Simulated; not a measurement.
# AlAsH4S: inputs that go wrong

Aim: try 3 inputs for AlAsH4S as typed, read how each ends, and find what has to change.

Method: the settings change from run to run; program: unnamed code, Gaussian basis.

### 1 The geometry

An earlier PBE0-D4 in a triple-zeta def2 set relaxation fixed the geometry.

7 atoms, charge 0, spin multiplicity 1.

Atoms are counted from 1 here; the program's logs count them from 0.

Bond lengths: Al1–As2 2.465 Å, Al1–S3 2.427 Å, Al1–H4 1.582 Å, Al1–H5 1.583 Å, As2–S3 2.362 Å, As2–H6 1.524 Å, S3–H7 1.343 Å. Angles: As2–Al1–S3 57.7°, As2–Al1–H4 115.0°, As2–Al1–H5 118.2°, S3–Al1–H4 107.5°, S3–Al1–H5 108.8°, H4–Al1–H5 125.8°, Al1–As2–S3 60.3°, Al1–As2–H6 91.9°, S3–As2–H6 91.6°, Al1–S3–As2 61.9°, Al1–S3–H7 95.0°, As2–S3–H7 97.4°.

### 2 Input 1

in.yaml

```yaml
crystal:
  periodic: [false, false, false]
  atoms:
    - {symbol: Al, position_ang: [-0.822540, 0.005014, -0.511160]}
    - {symbol: As, position_ang: [1.022242, -1.305865, -0.085846]}
    - {symbol: S, position_ang: [0.972242, -1.305865, -0.085846]}
    - {symbol: H, position_ang: [-2.007663, -0.690694, -1.257297]}
    - {symbol: H, position_ang: [-0.276601, 1.357593, -1.456117]}
    - {symbol: H, position_ang: [0.513936, 0.903974, 1.681231]}
    - {symbol: H, position_ang: [1.918374, -0.364245, -0.173067]}
basis:
  gaussian: {orbitals: def2-mTZVPP}
total_charge: 1
magnetization: {spin_polarized: true, initial_magnetization: 1}
hamiltonian: {xc: {name: wB97}}
output: {forces: true}
```

Run with:

```console
$ dft run in.yaml --threads 2 --pin off --events-out ev --progress --plain --max-ram 4352MiB
```

Log:

```text
Functional definition: wB97
  name "wB97"
  cite "Chai & Head-Gordon, J. Chem. Phys. 128, 084106 (2008) doi:10.1063/1.2834918"
  cite "Becke, J. Chem. Phys. 107, 8554 (1997) doi:10.1063/1.475007"
  parameter omega = 0.4/bohr
  parameter cx1 = 1.13116
  parameter cx2 = -2.74915
  parameter cx3 = 12.0900
  parameter cx4 = -5.71642
  parameter css1 = -2.55352
  parameter css2 = 11.8926
  parameter css3 = -26.9452
  parameter css4 = 17.0927
  parameter cos1 = 3.99051
  parameter cos2 = -17.0066
  parameter cos3 = 1.07292
  parameter cos4 = 8.88211
  # The coefficients of nought are those of the uniform gas.
  exchange = spin_sum(e_x_unif_sr(omega)*poly(b97_u_x, 1, cx1, cx2, cx3, cx4)) + exact_x_lr(omega)
  correlation = spin_sum(e_c_pw_same_spin*poly(b97_u_same, 1, css1, css2, css3, css4))
      + integral(e_c_pw_opposite_spin*poly(b97_u_opposite, 1, cos1, cos2, cos3, cos4))
1061 factors; their error is unknown
338 factors; integrals over basis functions are off by at most 3.4e-5 eV
mean field evaluation 1: about 24269.1548 eV, gradient 1.4e2 eV
mean field evaluation 2: about 24253.5538 eV, gradient 5.8e1 eV
mean field evaluation 4: about 24236.6697 eV, gradient 8.5e0 eV
mean field evaluation 8: about 24235.5735 eV, gradient 1.7e0 eV
mean field evaluation 16: about 24236.4732 eV, gradient 4.0e-3 eV
a density is far from that of the atoms, so the factors are made again for it
1147 factors; integrals over basis functions are off by at most 8.6e-4 eV
351 factors; integrals over basis functions are off by at most 2.7e-5 eV
Error: SIGTERM received: run cancelled behind 30 evaluations of the mean field
```

It took 91 s on 2 threads of Arm Neoverse N1, shared host.

**Diagnosis.** The run hit its time limit. One atom was put on top of another. The shortest distance is 0.05 Å (As2–S3), against 1.34 Å in the relaxed molecule. It also asks for charge 1 and multiplicity 2, another species or state than the molecule above. Its coordinates are also moved off the relaxed structure. To mend it, restore the atom's position, and set charge and spin to those of the species named.

### 3 Input 2

in.yaml

```yaml
crystal:
  periodic: [false, false, false]
  atoms:
    - {symbol: Al, position_ang: [-0.851610, 0.180804, -0.692204]}
    - {symbol: As, position_ang: [-0.342813, -0.312031, 1.668537]}
    - {symbol: S, position_ang: [0.974180, -1.277365, -0.037603]}
    - {symbol: H, position_ang: [-1.978259, -0.724869, -1.335251]}
    - {symbol: H, position_ang: [-0.247604, 1.498935, -1.328294]}
    - {symbol: H, position_ang: [1.964599, -0.270491, -0.041563]}
    - {symbol: H, position_ang: [1.914599, -0.320491, -0.091563]}
basis:
  gaussian: {orbitals: pcseg-2, point_charges: [{charge: 1.00, position_ang: [6.081, 0.438, -0.359]}]}
hamiltonian: {xc: {name: PBE-QIDH}}
```

Launched as before.

Log, cut to the lines that bear on the results:

```text
Functional definition: PBE-QIDH
  name "PBE-QIDH"
  cite "Brémond, Sancho-García, Pérez-Jiménez & Adamo, J. Chem. Phys. 141, 031101 (2014) doi:10.1063/1.4890314"
  cite "Perdew, Burke & Ernzerhof, Phys. Rev. Lett. 77, 3865 (1996) doi:10.1103/PhysRevLett.77.3865"
[...]
1035 factors; integrals over basis functions are off by at most 8.1e-4 eV
[...]
mean field -78178.64124570 eV, -2873.0120743933 hartree, gradient 2.3e-6 eV, S^2 0.000000; 0 other end points of the search recorded, 0 dependent functions left out; unrestricted orbitals would lower it
19 core orbitals not correlated: weight in the atoms' cores, before any rotation towards them, 1.000 or more for the frozen orbitals, at most 0.000 for the correlated occupied ones
reference -78178.64126020 eV, -2873.0120749259 hartree; 14, 14 occupied and 134, 134 virtual orbitals, 1035 factors
second order -15.32626510 eV of doubles, -0.00000000 eV of singles
Total energy: -78183.75001523 eV, -2873.1998182105 hartree
```

It took 11 s on 2 threads of Arm Neoverse N1, shared host; peak memory 0.37 GiB.

Diagnosis: It ended without an error, which proves nothing about the input. One atom was put on top of another. The shortest distance is 0.09 Å (H6–H7), against 1.34 Å in the relaxed molecule. Its energy is no property of the relaxed molecule. To mend it, restore the atom's position, and remove the point charge.

### 4 Input 3

in.yaml

```yaml
crystal:
  periodic: [false, false, false]
  atoms:
    - {symbol: Al, position_ang: [-0.892075, 0.115865, -0.702448]}
    - {symbol: As, position_ang: [-0.388866, -0.336979, 1.732510]}
    - {symbol: S, position_ang: [0.934436, -1.296266, -0.037084]}
    - {symbol: H, position_ang: [-1.972500, -0.794636, -1.286294]}
    - {symbol: H, position_ang: [-0.242581, 1.479027, -1.349502]}
    - {symbol: H, position_ang: [2.167803, -0.029950, 0.159601]}
    - {symbol: H, position_ang: [1.867803, -0.329950, -0.140399]}
basis:
  gaussian: {orbitals: def2-SVPD}
hamiltonian: {xc: {name: LC-wPBE}}
output: {forces: true}
```

Same command.

Log, cut to the lines that bear on the results:

```text
Functional definition: LC-wPBE
  name "LC-wPBE"
  cite "Vydrov & Scuseria, J. Chem. Phys. 125, 234109 (2006) doi:10.1063/1.2409292"
  cite "Heyd & Scuseria, J. Chem. Phys. 120, 7274 (2004) doi:10.1063/1.1668634"
  cite "Ernzerhof & Perdew, J. Chem. Phys. 109, 3313 (1998) doi:10.1063/1.476928"
  cite "Perdew, Burke & Ernzerhof, Phys. Rev. Lett. 77, 3865 (1996) doi:10.1103/PhysRevLett.77.3865"
  parent pbe
[...]
1155 factors; their error is unknown
510 factors; integrals over basis functions are off by at most 2.8e-5 eV
[...]
mean field -78305.29844572 eV, -2877.6666406425 hartree, gradient 7.6e-5 eV, S^2 0.000000; 0 other end points of the search recorded, 0 dependent functions left out
[...]
reference -78305.29844573 eV, -2877.6666406428 hartree; 33, 33 occupied and 88, 88 virtual orbitals, 1155 factors
Total energy: -78305.29844573 eV, -2877.6666406428 hartree
Atom 0 at    -0.892075     0.115865    -0.702448 Å, force     0.764522     0.819482     0.971750 eV/Å
Atom 1 at    -0.388866    -0.336979     1.732510 Å, force     0.948020    -1.413114    -2.865985 eV/Å
Atom 2 at     0.934436    -1.296266    -0.037084 Å, force    -7.065887    -4.091792     3.395770 eV/Å
Atom 3 at    -1.972500    -0.794636    -1.286294 Å, force    -0.572532    -0.283491    -0.516284 eV/Å
Atom 4 at    -0.242581     1.479027    -1.349502 Å, force    -0.288101    -0.582716     0.231742 eV/Å
Atom 5 at     2.167803    -0.029950     0.159601 Å, force    13.581181    13.054871    11.949347 eV/Å
Atom 6 at     1.867803    -0.329950    -0.140399 Å, force    -7.367204    -7.503241   -13.166340 eV/Å
Dipole moment:     0.348474     0.119904     0.075462 e Å
```

Wall time 6 s (2 threads of Arm Neoverse N1, shared host); peak memory 0.37 GiB.

What is wrong: The run converged, but a converged run isn't a right one. One atom was put on top of another. The shortest distance is 0.52 Å (H6–H7), against 1.34 Å in the relaxed molecule. Its coordinates are also moved off the relaxed structure. Its energy is no property of the relaxed molecule. Fix: restore the atom's position.

### 5 How the tries ended

```
input              level      ended                               cause  time
    1   wB97/def2-mTZVPP    timeout  one atom was put on top of another  91 s
    2   PBE-QIDH/pcseg-2  converged  one atom was put on top of another  11 s
    3  LC-wPBE/def2-SVPD  converged  one atom was put on top of another   6 s
```

**Reading.** 1 timeout, 2 converged. The dangerous case is the input that converges on a wrong geometry, charge, spin, basis or grid: often only a look at the input shows it.
